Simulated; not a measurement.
**Re: response to strain**

Re is deformed so: equal xx and yy strain of +1 %. What stress and forces result, by LAPW, PAW and all-electron datasets made for the crystal?

Computed with an electronic-structure code (DFT PBE, scalar-relativistic, unless a step's input says otherwise).

### Step 1. Starting point

It takes space group R-3m (No. 166, trigonal). Conventional cell: a = 2.768 Å, b = 2.768 Å, c = 20.096 Å, α = 90.00°, β = 90.00°, γ = 120.00°. Re (site symmetry -3m) has 12 Re at 2.75 to 2.77 Å as nearest neighbours. Around Re (site symmetry 3m) lie 12 Re at 2.74 to 2.77 Å.

As a file:

```xyz
3
Lattice="1.3839 0.7990 6.6986 -1.3839 0.7990 6.6986 0.0000 -1.5980 6.6986" Properties=species:S:1:pos:R:3 pbc="T T T"
Re    0.0000    0.0000    0.0000
Re    0.0000    0.0000    4.4648
Re    0.0000    0.0000   15.6311
```

Atoms are numbered in the order of the input: Re1, Re2, Re3.

### Step 2. The deformed structure

Space group R-3m before, R-3m after.

### Step 3. Full-potential LAPW

The input, input.yaml:

```yaml
crystal:
  lattice:
    - [1.3977623839, 0.8069984886, 6.6986080885]
    - [-1.3977623839, 0.8069984886, 6.6986080885]
    - [0.0, -1.6139969773, 6.6986080885]
  atoms:
    - { symbol: Re, position: [0.0, 0.0, 0.0] }
    - { symbol: Re, position: [0.22217388, 0.22217388, 0.22217388] }
    - { symbol: Re, position: [0.77782612, 0.77782612, 0.77782612] }
kpoints:
  mp_grid: { grid: [15, 15, 15] }
  band_path:
    path:
      - [0.0, 0.0, 0.0]
      - [0.5, 0.5, 0.5]
      - [0.8236575743, 0.1763424257, 0.5]
      - [0.5, -0.1763424257, 0.1763424257]
      - [0.5, 0.0, 0.0]
      - [0.0, 0.0, 0.0]
      - [0.3381712129, -0.3381712129, 0.0]
      - [0.6618287871, 0.0, 0.3381712129]
      - [0.5, 0.0, 0.5]
    npoints: 5
scf:
  occupations: { method: fermi_dirac, width: 0.05 }
hamiltonian:
  xc: pbe
  pseudopotentials: { kind: all_electron, lapw: { basis_error: 0.0005 } }
output:
  forces: true
  stress: true
  eigenvalues: true
```

Run with:

```console
> dft run input.yaml --threads 1 --pin off --max-ram 6144MiB --backend cpu --events-out ev --progress --plain --runs-dir out
```

What it wrote, shortened:

```text
LAPW: plane waves up to 8.864 Å⁻¹, error target 5.0e-4 eV per atom; small_component_spin mean_spin; Re in spheres of 1.377 Å, 45 of its electrons in bands, Dirac shells []
[...]
Pseudopotentials: kind: all_electron
Pseudopotential: Re, LAPW, valence charge 45, Koelling and Harmon's equation, gaussian nucleus
Functional definition: PBE
[...]
Crystal: 3 atoms, lattice volume = 45.336 Å³
Basis set: ecut = 299.3639321003166 eV, 517 PW (Γ), FFT grids on a1−a3, a2−a3, a3, exchange–correlation at level 2
Bands: 81, of which v1, the nominal top of the filled ones, is band 68 counted from 1 (67 counted from 0)
Symmetry: 12 space group operations
Space group: R-3m (ITA 166), of the structure as read, at distance tolerance 3.6e-5 Å
k-points: 344 of 3375
[...]
SCF iter   1: F=—  HF=-1362459.434893 eV  |F-HF|=—  |Δ(HF+E_count)|=         —  Δρ=3.04e-2  dr2=2.53e-1  ethr=1.87e-4  ⟨swp⟩=3.0  Hψ=169256  notcnv=0
[...]
the basis was enlarged: its passes take 898.4 KiB over the memory plan, 1 of 1 planned eigensolver slots
[...]
SCF iter  12: F=-1362458.859129 eV  HF=-1362458.859129 eV  |F-HF|=1.28e-8  |Δ(HF+E_count)|=   1.19e-8  Δρ=2.68e-6  dr2=1.04e-8  ethr=9.48e-11  ⟨swp⟩=2.0  Hψ=81938  notcnv=0
[...]
NSCF: frozen V_eff on 41 k-points
SCF converged after 12 iterations
Free energy (F): -1362458.859129 eV
[...]
E sigma→0 (E₀):  -1362458.848902 eV
Entropy (-TS):   -0.020454 eV (-6.818 meV/atom)
Fermi energy:    29.979142 eV
[...]
--- Forces (eV/Å), atoms counted from 1 ---
  atom   1  Re     0.00000000    -0.00000000    -0.00000000
  atom   2  Re     0.00000000    -0.00000000     0.01733269
  atom   3  Re     0.00000000     0.00000000    -0.01733269
[...]
--- Stress (GPa, compression-positive) ---
       -4.668359       0.000000       0.000000
        0.000000      -4.668359      -0.000000
        0.000000      -0.000000      -1.237276
  P = ⅓ Tr σ = -3.5247 GPa (-35.247 kbar)
--- Band table (eV; the first three rows and the last of 344) ---
[...]
```

It took 4.7 min on 1 thread of Intel Xeon 6975P-C (Granite Rapids), shared host; peak memory 2.7 GiB.

Read from it: pressure -3.52 GPa; no gap; largest force 0.017 eV/Å.

### Step 4. PAW with frozen cores

The input, input.yaml:

```yaml
crystal:
  lattice:
    - [1.3977623839, 0.8069984886, 6.6986080885]
    - [-1.3977623839, 0.8069984886, 6.6986080885]
    - [0.0, -1.6139969773, 6.6986080885]
  atoms:
    - { symbol: Re, position: [0.0, 0.0, 0.0] }
    - { symbol: Re, position: [0.22217388, 0.22217388, 0.22217388] }
    - { symbol: Re, position: [0.77782612, 0.77782612, 0.77782612] }
kpoints:
  mp_grid: { grid: [15, 15, 15] }
scf:
  occupations: { method: fermi_dirac, width: 0.05 }
hamiltonian:
  xc: pbe
  pseudopotentials: { kind: paw }
output:
  forces: true
  stress: true
  eigenvalues: true
  efg: { contact_densities: true }
```

Run with:

```console
> dft run input.yaml --threads 1 --pin off --max-ram 6144MiB --backend cpu --events-out ev --progress --plain --runs-dir out
```

What it wrote, shortened:

```text
[...]
Re: output.efg is read without spin–orbit coupling, which moves field gradients at and beside such atoms by some per cent and up to a factor of two; PAW files take it under magnetization.noncollinear and magnetization.spin_orbit
[...]
Pseudopotentials: kind: paw
Pseudopotential: Re, paw, valence charge 15, recommended cutoff 420 eV (normal)
[... 1 set-up line as earlier in the session ...]
[...]
Crystal: 3 atoms, lattice volume = 45.336 Å³
Basis set: ecut = 420 eV, 905 PW (Γ), FFT grids on a1−a3, a2−a3, a3, exchange–correlation on 40×40×96 points (8 copies of the dense FFT grid, shifted against one another)
Bands: 27, of which v1, the nominal top of the filled ones, is band 23 counted from 1 (22 counted from 0)
[... 2 set-up lines as earlier in the session ...]
k-points: 344 of 3375
[...]
  atom   1  Re    -0.00000000     0.00000000    -0.00000000
  atom   2  Re     0.00000000    -0.00000000     0.01622995
  atom   3  Re     0.00000000     0.00000000    -0.01622995
[...]
--- Stress (GPa, compression-positive) ---
       -4.774332       0.000000       0.000000
        0.000000      -4.774332      -0.000000
        0.000000      -0.000000      -1.356681
  P = ⅓ Tr σ = -3.6351 GPa (-36.351 kbar)
--- PAW observables at the nuclei: V_zz in 10²¹ V/m², potentials from the cell's mean, atoms counted from 1 ---
  atom   1  Re V_zz =    -9.786875   η = 0.0000   by run symmetry: allowed
            electrostatic potential = -15143.105690 V   contact ρ = 9543534.468376 e/Å³
  atom   2  Re V_zz =    -3.539106   η = 0.0000   by run symmetry: allowed
            electrostatic potential = -15143.187985 V   contact ρ = 9543530.806101 e/Å³
  atom   3  Re V_zz =    -3.539106   η = 0.0000   by run symmetry: allowed
            electrostatic potential = -15143.187985 V   contact ρ = 9543530.806101 e/Å³
--- Band table (eV; the first three rows and the last of 344) ---
[...]
```

It took 9.4 s on 1 thread of Intel Xeon 6975P-C (Granite Rapids), shared host; peak memory 0.61 GiB.

In short: pressure -3.64 GPa; no gap; largest force 0.016 eV/Å; Vzz Re1 -9.79 (η = 0.00), Re2 -3.54 (η = 0.00) (10²¹ V/m²).

### Step 5. Datasets made for this crystal

input.yaml: that of step 4 with these lines changed.

```diff
@@ -15,3 +15,3 @@
   xc: pbe
-  pseudopotentials: { kind: paw }
+  pseudopotentials: { kind: all_electron, datasets: crystal }
 output:
```

Run with:

```console
> dft run input.yaml --threads 1 --pin off --max-ram 6144MiB --backend cpu --events-out ev --progress --plain --runs-dir out
```

What it wrote, shortened:

```text
[...]
band count auto-derived: 31 (N_el = 45.0; filled up to band 23; 27 by the electrons, moments and atoms)
Re: output.efg is read without spin–orbit coupling, which moves field gradients at and beside such atoms by some per cent and up to a factor of two; PAW files take it under magnetization.noncollinear and magnetization.spin_orbit
[...]
[... 1 set-up line as earlier in the session ...]
Pseudopotential: Re, paw, valence charge 29, recommended cutoff 260 eV (normal), Koelling and Harmon's equation, gaussian nucleus
[... 1 set-up line as earlier in the session ...]
[...]
Crystal: 3 atoms, lattice volume = 45.336 Å³
Basis set: ecut = 260 eV, 443 PW (Γ), FFT grids on a1−a3, a2−a3, a3, exchange–correlation on 30×30×80 points (8 copies of the dense FFT grid, shifted against one another)
Bands: 31, of which v1, the nominal top of the filled ones, is band 23 counted from 1 (22 counted from 0)
[...]
  atom   2  Re     0.00000000    -0.00000000     0.01715705
  atom   3  Re     0.00000000     0.00000000    -0.01715705
[...]
--- Stress (GPa, compression-positive) ---
       -4.667966       0.000000       0.000000
        0.000000      -4.667966      -0.000000
        0.000000      -0.000000      -1.236080
  P = ⅓ Tr σ = -3.5240 GPa (-35.240 kbar)
  It holds what live shells' own plane waves past their cutoff add
--- PAW observables at the nuclei: V_zz in 10²¹ V/m², potentials from the cell's mean, atoms counted from 1 ---
  atom   1  Re V_zz =    -9.666033   η = 0.0000   by run symmetry: allowed
            electrostatic potential = -15143.023694 V   contact ρ = 9538640.696520 e/Å³
  atom   2  Re V_zz =    -3.462953   η = 0.0000   by run symmetry: allowed
            electrostatic potential = -15143.110499 V   contact ρ = 9538637.002121 e/Å³
  atom   3  Re V_zz =    -3.462953   η = 0.0000   by run symmetry: allowed
            electrostatic potential = -15143.110499 V   contact ρ = 9538637.002121 e/Å³
--- Band table (eV; the first three rows and the last of 344) ---
[...]
```

Wall time 2.4 min (1 thread of Intel Xeon 6975P-C (Granite Rapids), shared host); peak memory 3.1 GiB.

Read from it: pressure -3.52 GPa; no gap; largest force 0.017 eV/Å; Vzz Re1 -9.67 (η = 0.00), Re2 -3.46 (η = 0.00) (10²¹ V/m²).

### Step 6. Stress and forces compared

Stress (GPa, compression positive):

```
          method     xx     yy     zz    yz    xz    xy
            LAPW  -4.67  -4.67  -1.24  0.00  0.00  0.00
             PAW  -4.77  -4.77  -1.36  0.00  0.00  0.00
crystal datasets  -4.67  -4.67  -1.24  0.00  0.00  0.00
```

Forces (eV/Å):

```
atom  LAPW x  LAPW y  LAPW z  PAW x  PAW y   PAW z  crystal datasets x  crystal datasets y  crystal datasets z
 Re1   0.000   0.000   0.000  0.000  0.000   0.000               0.000               0.000               0.000
 Re2   0.000   0.000   0.017  0.000  0.000   0.016               0.000               0.000               0.017
 Re3   0.000   0.000  -0.017  0.000  0.000  -0.016               0.000               0.000              -0.017
```

| method | pressure (GPa) | largest force (eV/Å) | Vzz Re1 (10²¹ V/m²) | Vzz Re2 (10²¹ V/m²) | SCF cycles, all passes |
| --- | --- | --- | --- | --- | --- |
| LAPW | -3.52 | 0.017 | – | – | 12 |
| PAW | -3.64 | 0.016 | -9.79 | -3.54 | 6 |
| crystal datasets | -3.52 | 0.017 | -9.67 | -3.46 | 11 |

### Step 7. Summary of results

| quantity | value |
| --- | --- |
| pressure | LAPW -3.52, PAW -3.64, crystal datasets -3.52 GPa |
| largest shear or deviatoric stress (LAPW) | 2.29 GPa |

**Reading.** The largest part of the stress beyond the pressure is 2.29 GPa in size, in the zz component; the atoms are carried along and not relaxed. No run of the undeformed cell stands beside it, so the pressure holds what the given cell had before the change. PAW: stress within 0.12 GPa of LAPW. Crystal datasets: stress within 0.01 GPa of LAPW. Spin-orbit coupling is left out, though the cell holds Re; in elements this heavy it can shift bands and gaps by tenths of an eV.
